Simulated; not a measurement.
**MnRh: where the electrons are**

For MnRh at its listed geometry, this session asks how the density differs from that of free atoms, which states sit where, where a hole goes, how expansion changes the bonding charge and how the functional moves the density.

Program: an electronic-structure code. Level of theory: DFT PBE, scalar-relativistic, plane waves, PAW. These are calculated values, not measurements.

### Step 1. The system as given

It takes space group Pm-3m (No. 221, cubic). The conventional cell has a = 3.044 Å, b = 3.044 Å, c = 3.044 Å, α = 90.00°, β = 90.00°, γ = 90.00°. Around Mn (site symmetry m-3m) lie 8 Rh at 2.64 Å. Rh (site symmetry m-3m) has 8 Mn at 2.64 Å as nearest neighbours.

Coordinates:

```
CELL_PARAMETERS angstrom
3.04400 0.00000 0.00000
0.00000 3.04400 0.00000
0.00000 0.00000 3.04400
ATOMIC_POSITIONS crystal
Mn 0.00000 0.00000 0.00000
Rh 0.50000 0.50000 0.50000
```

The structure comes from the Crystallography Open Database.

### Step 2. The base run

Input file input.yaml:

```yaml
crystal:
  lattice:
    - [3.044, 0.0, 0.0]
    - [0.0, 3.044, 0.0]
    - [0.0, 0.0, 3.044]
  atoms:
    - { symbol: Mn, position: [0.0, 0.0, 0.0], spin: 4.0 }
    - { symbol: Rh, position: [0.5, 0.5, 0.5] }
magnetization:
  spin_polarized: true
basis:
  ecutwfc: 420
  fft_grid_basis: typed
kpoints:
  mp_grid: { grid: [12, 12, 12] }
hamiltonian:
  xc: pbe
scf:
  occupations: { method: gaussian, width: 0.05 }
output:
  forces: true
  stress: true
  eigenvalues: true
  bader: true
  write_density: true
  volumetric_format: npy
  populations: true
  elf: true
```

Launch:

```sh
dft run input.yaml --threads 2 --pin off --max-ram 4096MiB --backend cpu --events-out ev --progress --plain --runs-dir out
```

The program printed, shortened:

```text
Warning: RAYON_NUM_THREADS=2 ignored (pool sized by the plan → 2); use --threads N
[...]
Pseudopotentials: kind: paw
Pseudopotential: Mn, paw, valence charge 15, recommended cutoff 420 eV (normal), Mn.paw
Pseudopotential: Rh, paw, valence charge 17, recommended cutoff 420 eV (normal), Rh.paw
Functional definition: PBE
[...]
Crystal: 2 atoms, lattice volume = 28.206 Å³
Basis set: ecut = 420 eV, 515 PW (Γ), exchange–correlation on 48×48×48 points (8 copies of the dense FFT grid, shifted against one another)
Bands: 22, of which v1, the nominal top of the filled ones, is band 16 counted from 1 (15 counted from 0)
Symmetry: 48 space group operations
Space group: Pm-3m (ITA 221), of the structure as read, at distance tolerance 3.0e-5 Å
[...]
--- Forces (eV/Å), atoms counted from 1 ---
  atom   1  Mn    -0.00000000     0.00000000    -0.00000000
  atom   2  Rh     0.00000000    -0.00000000     0.00000000
[...]
--- Stress (GPa, compression-positive) ---
       -2.141997       0.000000       0.000000
        0.000000      -2.141997       0.000000
        0.000000       0.000000      -2.141997
  P = ⅓ Tr σ = -2.1420 GPa (-21.420 kbar)
--- Band table (eV; the first three rows and the last of 168) ---
[... band rows left out ...]
[...]
--- Löwdin populations: 2 sites ---
  site symbol       q [e]    m [muB]
     0     Mn     14.4733     3.6367
     1     Rh     17.2336     0.4884
  spilling = 0.009158 (of n_electrons = 32.000000)
--- Bader charges: 2 sites ---
  site symbol  charge [e]  shift [e]    m [muB]
     0     Mn      0.7200     0.0014     3.5605
     1     Rh     -0.7200     0.0014     0.5280
  estimated error of the sums over rays = 3.5e-4 e
```

Wall time 10 s (2 threads of Arm Neoverse V2, shared host); peak memory 0.38 GiB.

### Step 3. The fields of the base run

Density in a lattice plane of the grid's cell (edges 3.04 and 3.04 Å, at 0.000 of the third edge), which holds Mn.

Ten even steps from '0' (0.18 e/Å³) to '9' (28.47 e/Å³):
```
875321000000000000012357
554210000000000000001245
322100000000000000000122
110000000000000000000001
000000000000000000000000
000000000000000000000000
000000000000000000000000
000000000000000000000000
000000000000000000000000
000000000000000000000000
000000000000000000000000
000000000000000000000000
000000000000000000000000
000000000000000000000000
000000000000000000000000
110000000000000000000001
322100000000000000000122
554210000000000000001245
875321000000000000012357
986421000000000000012468
```
Columns run along the first of these edges and rows up along the second, over one cell in 24 and 20 even steps from the bottom left corner. Atoms in the plane (fractional): Mn at (0.00, 0.00).

ELF in the same plane.

Ten even steps from '0' (0.13) to '9' (0.91):
```
998764200001110000246789
887653100011111000135678
766532000011211000023566
544310000112221100001344
221100001122222110000112
000000012222222221000000
000001122222222222110000
000111222222222222211100
111112222222222222221111
111122222222222222222111
111112222222222222221111
000111222222222222211100
000001122222222222110000
000000012222222221000000
221100001122222110000112
544310000112221100001344
766532000011211000023566
887653100011111000135678
998764200001110000246789
999864200001110000246899
```
Columns run along the first of these edges and rows up along the second, over one cell in 24 and 20 even steps from the bottom left corner. Atoms in the plane (fractional): Mn at (0.00, 0.00).

Both are smooth fields of the valence electrons: close to the nuclei they are not physical.

Spin density (up less down) in a lattice plane of the grid's cell (edges 3.04 and 3.04 Å, at 0.000 of the third edge), which holds Mn.

Ten even steps from ' ' (-0.02 e/Å³) to '@' (7.36 e/Å³):
```
%%##++--::..                          ..::--++##
++++--::..                              ..::--++
--::::..                                  ..::::
......                                      ....
                                                
                                                
                                                
                                                
                                                
                                                
                                                
                                                
                                                
                                                
                                                
......                                      ....
--::::..                                  ..::::
++++--::..                              ..::--++
%%##++--::..                          ..::--++##
@@%%**==::..                          ..::==**%%
```
Columns run along the first of these edges and rows up along the second, over one cell in 24 and 20 even steps from the bottom left corner. Atoms in the plane (fractional): Mn at (0.00, 0.00).

The reference for the deformation density is the superposition of neutral spherical atoms (taken from a run stopped after its first cycle, not shown).

Deformation density: the crystal less neutral atoms. These are valence pseudo-densities (PAW): inside the atomic spheres they are not the true ones.

Deformation density in a lattice plane of the grid's cell (edges 3.04 and 3.04 Å, at 0.000 of the third edge), which holds Mn.

Ten even steps from ' ' (-27.28 × 10⁻³ e/Å³) to '@' (37.57 × 10⁻³ e/Å³):
```
%%##**++==::..    ..::--==--::..    ..::==++**##
%%**==::::........::--==++==--::........::::==**
##++--......::::--==++++**++++==--::::......--++
==--::....::--==++++**######**++++==--::....::--
........::--==++**####%%%%%%####**++==--::......
      ..--==++**##%%%%@@@@@@%%%%##**++==--..    
  ....::==++**##%%@@@@@@@@@@@@@@%%##**++==::....
::::--==++**##%%@@@@@@@@@@@@@@@@@@%%##**++==--::
----==++**##%%%%@@@@@@@@@@@@@@@@@@%%%%##**++==--
--====++**##%%%%@@@@@@@@@@@@@@@@@@%%%%##**++====
----==++**##%%%%@@@@@@@@@@@@@@@@@@%%%%##**++==--
::::--==++**##%%@@@@@@@@@@@@@@@@@@%%##**++==--::
  ....::==++**##%%@@@@@@@@@@@@@@%%##**++==::....
      ..--==++**##%%%%@@@@@@%%%%##**++==--..    
........::--==++**####%%%%%%####**++==--::......
==--::....::--==++++**######**++++==--::....::--
##++--......::::--==++++**++++==--::::......--++
%%**==::::........::--==++==--::........::::==**
%%##**++==::..    ..::--==--::..    ..::==++**##
%%%%%%%%**--..    ..::------::..    ..--**%%%%%%
```
Columns run along the first of these edges and rows up along the second, over one cell in 24 and 20 even steps from the bottom left corner. Atoms in the plane (fractional): Mn at (0.00, 0.00).

> Describe the bonding charge.

Mn–Rh (2.64 Å): Δρ is +0.03 e/Å³ at the midpoint.
In all about 0.18 e an atom is rearranged against the free atoms.
Bader charges: Mn +0.72 and Rh −0.72 e.

### Step 4. Energy-resolved densities and projections

The windows are set from the levels of the base run, in eV from its Fermi level.

Input file input.yaml:

```yaml
crystal:
  lattice:
    - [3.044, 0.0, 0.0]
    - [0.0, 3.044, 0.0]
    - [0.0, 0.0, 3.044]
  atoms:
    - { symbol: Mn, position: [0.0, 0.0, 0.0], spin: 3.47 }
    - { symbol: Rh, position: [0.5, 0.5, 0.5], spin: 0.53 }
magnetization:
  spin_polarized: true
basis:
  ecutwfc: 420
  fft_grid_basis: typed
kpoints:
  mp_grid: { grid: [12, 12, 12] }
hamiltonian:
  xc: pbe
scf:
  occupations: { method: gaussian, width: 0.05 }
  n_extra_bands: 10
output:
  forces: true
  stress: false
  eigenvalues: true
  bader: false
  write_density: false
  volumetric_format: npy
  populations: true
  band_densities:
    - { e_range: [-0.25, 0.25] }
    - { e_range: [-1.2, 0.0] }
    - { e_range: [0.0, 1.2] }
    - { e_range: [-7.85, -5.22] }
    - { e_range: [-5.22, -2.61] }
  dos:
    e_range: [-30, 8]
    de: 0.02
    method: { smearing: { sigma: 0.03, scheme: gaussian } }
    projected: { site_lists: { Mn: [Mn], Rh: [Rh] } }
checkpoint:
  read: start.run
  write: ck
  compress: false
  write_wavefunctions: false
  write_every: 100000
```

Launch:

```sh
dft run input.yaml --threads 2 --pin off --max-ram 4096MiB --backend cpu --events-out ev --progress --plain --runs-dir out
```

The program printed, shortened:

```text
Warning: checkpoint.read: spin seed differs: saved b7924515138a…, current c0282b94de91…; the loaded state replaces the seed-built initial guess (but the starting_ns of a DFT+U solve that opens without the state's occupation matrices), so the run may converge into the producing seed's [...]
Warning: RAYON_NUM_THREADS=2 ignored (pool sized by the plan → 2); use --threads N
scf.n_extra_bands = 10 over 16 filled bands (N_el = 32.0): the run solves 26 bands
[...]
Pseudopotentials: kind: paw
Pseudopotential: Mn, paw, valence charge 15, recommended cutoff 420 eV (normal), Mn.paw
[...]
  site symbol       q [e]    m [muB]
     0     Mn     14.4733     3.6367
     1     Rh     17.2336     0.4884
  spilling = 0.009158 (of n_electrons = 32.000000)
--- Band densities, each state counted as filled ---
  window                                       electrons  max residual (eV)  cut levels
  e_range: [-0.25, 0.25]             0.750579 + 0.074653             9.1e-5           0
  e_range: [-1.2, 0]                 2.633102 + 0.649306             4.6e-6           0
  e_range: [0, 1.2]                  0.732639 + 1.417245             4.7e-4           0
  e_range: [-7.85, -5.22]            0.398148 + 0.211227             4.3e-6           0
  e_range: [-5.22, -2.61]            4.675926 + 2.870370             4.7e-6           0
```

It took 2.9 s on 2 threads of Arm Neoverse V2, shared host; peak memory 0.37 GiB.

| window (eV from the Fermi level) | what it holds | electrons a cell | main Löwdin character |
| --- | --- | --- | --- |
| −7.8 to −5.2 eV | the lower third of the occupied valence band | 0.61 | Rh 5s (40 %), Mn 4s (35 %) and Rh 4d (15 %) |
| −5.2 to −2.6 eV | the middle third of the occupied valence band | 7.55 | Rh 4d (55 %) and Mn 3d (35 %) |
| −1.2 to 0.0 eV | the filled states just under the Fermi level | 3.28 | Rh 4d (50 %) and Mn 3d (45 %) |
| −0.25 to +0.25 eV | the states at the Fermi level | 0.83 | Rh 4d (55 %) and Mn 3d (40 %) |
| 0.0 to +1.2 eV | the empty states just over the Fermi level | 2.15 | Mn 3d (60 %) and Rh 4d (35 %) |

Density of the states at the Fermi level, scaled to one electron a cell, in a lattice plane of the grid's cell (edges 3.04 and 3.04 Å, at 0.000 of the third edge), which holds Mn.

Ten even steps from '0' (0.00 1/Å³) to '9' (0.90 1/Å³):
```
875310000000000000001357
543210000000000000001234
221100000000000000000112
000000000000000000000000
000000000000000000000000
000000000000000000000000
000000000000000000000000
000000000000000000000000
000000000000000000000000
000000000000000000000000
000000000000000000000000
000000000000000000000000
000000000000000000000000
000000000000000000000000
000000000000000000000000
000000000000000000000000
221100000000000000000112
543210000000000000001234
875310000000000000001357
986310000000000000001368
```
Columns run along the first of these edges and rows up along the second, over one cell in 24 and 20 even steps from the bottom left corner. Atoms in the plane (fractional): Mn at (0.00, 0.00).

Projected on a minimal set of atomic orbitals (Löwdin), they are Rh 4d (55 %) and Mn 3d (40 %). In space (atomic cells sized by Bader volumes) the density divides as Rh about 55 % and Mn about 45 %. Its net spin polarisation is +82 % (up less down). 

### Step 5. Removing 0.2 electron a cell

A uniform background keeps the cell neutral, and the atoms stay fixed.

Changes to input.yaml since step 2:

```diff
@@ -6,6 +6,7 @@
   atoms:
-    - { symbol: Mn, position: [0.0, 0.0, 0.0], spin: 4.0 }
-    - { symbol: Rh, position: [0.5, 0.5, 0.5] }
+    - { symbol: Mn, position: [0.0, 0.0, 0.0], spin: 3.47 }
+    - { symbol: Rh, position: [0.5, 0.5, 0.5], spin: 0.53 }
 magnetization:
   spin_polarized: true
+total_charge: 0.2
 basis:
@@ -27,2 +28 @@
   populations: true
-  elf: true
```

Launch:

```sh
dft run input.yaml --threads 2 --pin off --max-ram 4096MiB --backend cpu --events-out ev --progress --plain --runs-dir out
```

The program printed:

```text
Warning: RAYON_NUM_THREADS=2 ignored (pool sized by the plan → 2); use --threads N
Engine: dft, aarch64-unknown-linux-gnu
Pseudopotentials: kind: paw
Pseudopotential: Mn, paw, valence charge 15, recommended cutoff 420 eV (normal), Mn.paw
Pseudopotential: Rh, paw, valence charge 17, recommended cutoff 420 eV (normal), Rh.paw
Functional definition: PBE
  parameter kappa = 0.804
  parameter beta = 0.06672455060314922
  exchange = pbe_x(kappa = kappa, mu = beta*pi^2/3)
  correlation = pbe_c(beta = beta)
Crystal: 2 atoms, lattice volume = 28.206 Å³
Basis set: ecut = 420 eV, 515 PW (Γ), exchange–correlation on 48×48×48 points (8 copies of the dense FFT grid, shifted against one another)
Bands: 22, of which v1, the nominal top of the filled ones, is band 16 counted from 1 (15 counted from 0)
Symmetry: 48 space group operations
Space group: Pm-3m (ITA 221), of the structure as read, at distance tolerance 3.0e-5 Å
Magnetic group: BNS 221.92 (UNI 1594), of the structure as read, at distance tolerance 3.0e-5 Å
k-points: 84 of 1728
Non-local potential: Mn, projectors of the file, l = 0: 3, l = 1: 2, l = 2: 3, l = 3: 1
Non-local potential: Rh, projectors of the file, l = 0: 3, l = 1: 2, l = 2: 2, l = 3: 1
PAW form: soft (Blöchl's): semilocal exchange-correlation on the pseudo side does not see the compensation charge
PAW one-centre angular grid: Mn, 590 points (default); XC on 64 Gauss nodes
PAW one-centre angular grid: Rh, 590 points (default); XC on 64 Gauss nodes
Initial density: superposition of atomic densities (chi_scale 0.1, normalization cell)
Starting moments: Σ|m| = 4 μB on 2 of 2 sites
Initial wavefunctions: pseudopotential atomic-orbital guess
Functional: x = pbe(κ = 0.804, μ = 0.2195149727645171), c = pbe(β = 0.06672455060314922)
SCF iter   1: F=—  HF=-10305.791596 eV  |F-HF|=—  |Δ(HF+E_count)|=         —  Δρ=4.67e-2 (↑4.67e-2 ↓4.26e-2)  dr2=1.45e0  dr2_m=2.31e-1  M=3.874 μB ∫|m|=3.909 μB  β_m=0.30  ethr=3.10e-3  ⟨swp⟩=4.5  Hψ=13815  notcnv=0
Mixer restart at iter 1: flushing history
preconditioner: auto → none  [metal: Δε(μ)=0.006 eV  Ē_g=7.504 eV  σ=0.050 eV  W_gap=0.07  n_scr=6 (ndim 8)  ℏωp=27.8 eV  f_vac=0.000  D(μ)=3.41/eV (n_scr^D=56)  sad-step TF]
SCF iter   2: F=—  HF=-10305.647053 eV  |F-HF|=—  |Δ(HF+E_count)|=   1.45e-1  Δρ=3.19e-2 (↑3.19e-2 ↓2.96e-2)  dr2=6.04e-1  dr2_m=1.29e-1  M=3.896 μB ∫|m|=3.942 μB  β_m=0.58  ethr=3.10e-3  ⟨swp⟩=2.0  Hψ=5827  notcnv=0  defer=217
SCF iter   3: F=—  HF=-10305.686112 eV  |F-HF|=—  |Δ(HF+E_count)|=   3.91e-2  Δρ=7.33e-3 (↑7.33e-3 ↓5.93e-3)  dr2=2.07e-2  dr2_m=4.27e-3  M=3.929 μB ∫|m|=4.004 μB  β_m=0.63  ethr=1.90e-3  ⟨swp⟩=2.2  Hψ=5867  notcnv=0  defer=217
SCF iter   4: F=—  HF=-10305.699603 eV  |F-HF|=—  |Δ(HF+E_count)|=   1.35e-2  Δρ=1.27e-2 (↑1.27e-2 ↓2.79e-3)  dr2=4.63e-2  dr2_m=8.72e-3  M=3.972 μB ∫|m|=4.048 μB  β_m=0.63  ethr=6.51e-5  ⟨swp⟩=2.2  Hψ=8455  notcnv=0  defer=213
SCF iter   5: F=—  HF=-10305.696854 eV  |F-HF|=—  |Δ(HF+E_count)|=   2.75e-3  Δρ=1.51e-3 (↑1.51e-3 ↓8.29e-4)  dr2=2.50e-4  dr2_m=3.16e-4  M=3.959 μB ∫|m|=4.040 μB  β_m=0.81  ethr=6.51e-5  ⟨swp⟩=2.2  Hψ=6783  notcnv=0  defer=213
SCF iter   6: F=—  HF=-10305.697565 eV  |F-HF|=—  |Δ(HF+E_count)|=   7.11e-4  Δρ=8.20e-4 (↑8.20e-4 ↓5.09e-4)  dr2=5.25e-4  dr2_m=1.87e-5  M=3.962 μB ∫|m|=4.045 μB  β_m=0.71  ethr=7.87e-7  ⟨swp⟩=2.3  Hψ=5674  notcnv=0  defer=213
SCF iter   7: F=—  HF=-10305.697518 eV  |F-HF|=—  |Δ(HF+E_count)|=   4.67e-5  Δρ=1.82e-4 (↑1.82e-4 ↓6.50e-5)  dr2=1.62e-5  dr2_m=1.77e-6  M=3.962 μB ∫|m|=4.044 μB  β_m=0.70  ethr=7.87e-7  ⟨swp⟩=2.1  Hψ=5134  notcnv=0  defer=213
SCF iter   8: F=—  HF=-10305.697519 eV  |F-HF|=—  |Δ(HF+E_count)|=   1.42e-6  Δρ=3.16e-5 (↑2.09e-5 ↓3.16e-5)  dr2=8.74e-7  dr2_m=2.54e-8  M=3.962 μB ∫|m|=4.044 μB  β_m=0.75  ethr=5.11e-8  ⟨swp⟩=2.0  Hψ=5232  notcnv=0  defer=213
SCF iter   9: F=—  HF=-10305.697519 eV  |F-HF|=—  |Δ(HF+E_count)|=   9.37e-8  Δρ=8.10e-6 (↑3.37e-6 ↓8.10e-6)  dr2=5.19e-8  dr2_m=1.76e-9  M=3.962 μB ∫|m|=4.044 μB  β_m=0.84  ethr=2.75e-9  ⟨swp⟩=1.9  Hψ=4553  notcnv=0  defer=213
SCF iter  10: F=-10305.697519 eV  HF=-10305.697519 eV  |F-HF|=6.92e-9  |Δ(HF+E_count)|=   7.07e-9  Δρ=2.76e-6 (↑1.74e-6 ↓2.76e-6)  dr2=7.61e-9  dr2_m=9.03e-11  M=3.962 μB ∫|m|=4.044 μB  ethr=1.63e-10  ⟨swp⟩=4.9  Hψ=13047  notcnv=0
SCF 1 converged in 10 iterations: F = -10305.697519 eV  dr2 = 7.61e-9
SCF converged after 10 iterations
Magnetization: 3.9616 μB (17.8808 up, 13.9192 down)
Absolute magnetization: 4.0378 μB (∫|ρ↑−ρ↓|, with the PAW one-centre terms)
Spin contamination: 0.1436 ħ² per cell (⟨S²⟩ above its minimum at these occupations)
Per-site moments (μB) at R_I (Å): [(3.4391004613283664, 1.0874247982619303), (0.4266600536048494, 1.0874247982619303)]
Free energy (F): -10305.697519 eV
Harris-Foulkes:  -10305.697519 eV  (|F-HF|=6.92e-9)
Internal energy: -10305.694601 eV  (E = F + TS)
E sigma→0 (E₀):  -10305.696060 eV
Entropy (-TS):   -0.002918 eV (-1.459 meV/atom)
Fermi energy:    18.147329 eV
--- Per-component energies (eV) ---
  E_band       = -339.048003
  E_kinetic    = 869.488342
  E_local      = -3456.729335  (includes V_loc(G=0)·N_el)
  E_nonlocal   = 598.253456
  E_hartree    = 1320.000131
  E_xc         = -332.261880
  E_vxc        = -419.623615  (∫ρ·V_xc dr)
  E_paw        = -4887.676007  (= ΣΔE_a)
  E_vpaw       = -570.438137  (= ΣTr[D̂ρ^β])
  E_aug_tail   = 0.000857  (compensation charges beyond the density's cutoff)
  E_ewald      = -4416.770166
  E_smearing   = -0.002918  (= −TS)
  E_closure    = -0.000000  (closes the sum)
  E_deformation_potential = 5.276546  (in the stress; not in F)
  Σ components = -10305.697519   (vs F -10305.697519, Δ=0.00e0)
--- Forces (eV/Å), atoms counted from 1 ---
  atom   1  Mn    -0.00000000     0.00000000    -0.00000000
  atom   2  Rh     0.00000000     0.00000000    -0.00000000
  max |Σ_I F_I| component: 7.48e-29 eV/Å
--- Stress (GPa, compression-positive) ---
        0.774326       0.000000       0.000000
        0.000000       0.774326      -0.000000
        0.000000      -0.000000       0.774326
  P = ⅓ Tr σ = 0.7743 GPa (7.743 kbar)
--- Band table (eV; the first three rows and the last of 168) ---
  k-point 0 ↑: bands = ["-62.7067", "-60.1993", "-31.4085", "-31.4085", "-31.4085", "-28.0436", "-28.0436", "-28.0436", "10.5876", "13.1053", "13.1053", "15.6718", "15.6718", "15.6718", "17.1538", "17.1538", "18.5589", "18.5589", "18.5589", "26.9642", "26.9642", "26.9642"]
  k-point 1 ↑: bands = ["-62.7064", "-60.1989", "-31.4110", "-31.4078", "-31.4078", "-28.0515", "-28.0437", "-28.0437", "10.7219", "13.1661", "13.1847", "15.6714", "15.6714", "15.7142", "17.0785", "17.1837", "18.4019", "18.4019", "18.5068", "26.2581", "27.2682", "27.2682"]
  k-point 2 ↑: bands = ["-62.7055", "-60.1980", "-31.4180", "-31.4060", "-31.4060", "-28.0728", "-28.0438", "-28.0438", "11.1130", "13.3459", "13.4049", "15.6773", "15.6773", "15.8390", "16.8586", "17.2701", "18.0001", "18.0001", "18.3558", "24.6991", "28.1072", "28.1072"]
  k-point 83 ↓: bands = ["-59.8100", "-58.8871", "-27.7635", "-27.7635", "-27.7635", "-27.7111", "-27.7111", "-27.7111", "14.6329", "14.6329", "14.6329", "17.5222", "17.5222", "17.5222", "18.6758", "18.6758", "20.9112", "20.9112", "27.4117", "27.4117", "27.4117", "27.5864"]
--- Löwdin populations: 2 sites ---
  site symbol       q [e]    m [muB]
     0     Mn     14.3943     3.6055
     1     Rh     17.1433     0.3801
  spilling = 0.008254 (of n_electrons = 31.800000)
--- Bader charges: 2 sites ---
  site symbol  charge [e]  shift [e]    m [muB]
     0     Mn      0.7970     0.0013     3.5308
     1     Rh     -0.5970     0.0013     0.4308
  estimated error of the sums over rays = 3.4e-4 e
```

It took 9.1 s on 2 threads of Arm Neoverse V2, shared host; peak memory 0.39 GiB.

Change of density for each electron removed.

Density after less before, for each carrier, in a lattice plane of the grid's cell (edges 3.04 and 3.04 Å, at 0.000 of the third edge), which holds Mn.

Ten even steps from '0' (-239.62 × 10⁻³ per Å³) to '9' (-13.10 × 10⁻³ per Å³):
```
124699999999999999999642
555688999999999999988655
887788999999999999988778
998888999999999999988889
999999999999999999999999
999999999999999999999999
999999999999999999999999
999999999999999999999999
999999999999999999999999
999999999999999999999999
999999999999999999999999
999999999999999999999999
999999999999999999999999
999999999999999999999999
999999999999999999999999
998888999999999999988889
887788999999999999988778
555688999999999999988655
124699999999999999999642
014799999999999999999741
```
Columns run along the first of these edges and rows up along the second, over one cell in 24 and 20 even steps from the bottom left corner. Atoms in the plane (fractional): Mn at (0.00, 0.00).

> On which atoms does the carrier sit?

- In space (atomic cells sized by Bader volumes, not orbital character) the change of density that the hole brings, screening included, divides as Rh about 60 % and Mn about 40 %; this need not match the band edge's orbital character.
- Outside the cores it is densest at the edge of the Rh core regions.
- There is almost no counter-flow of charge.
- The cell's moment goes from 4.09 to 3.96 μB.

(Continued in part 2 of 2.)
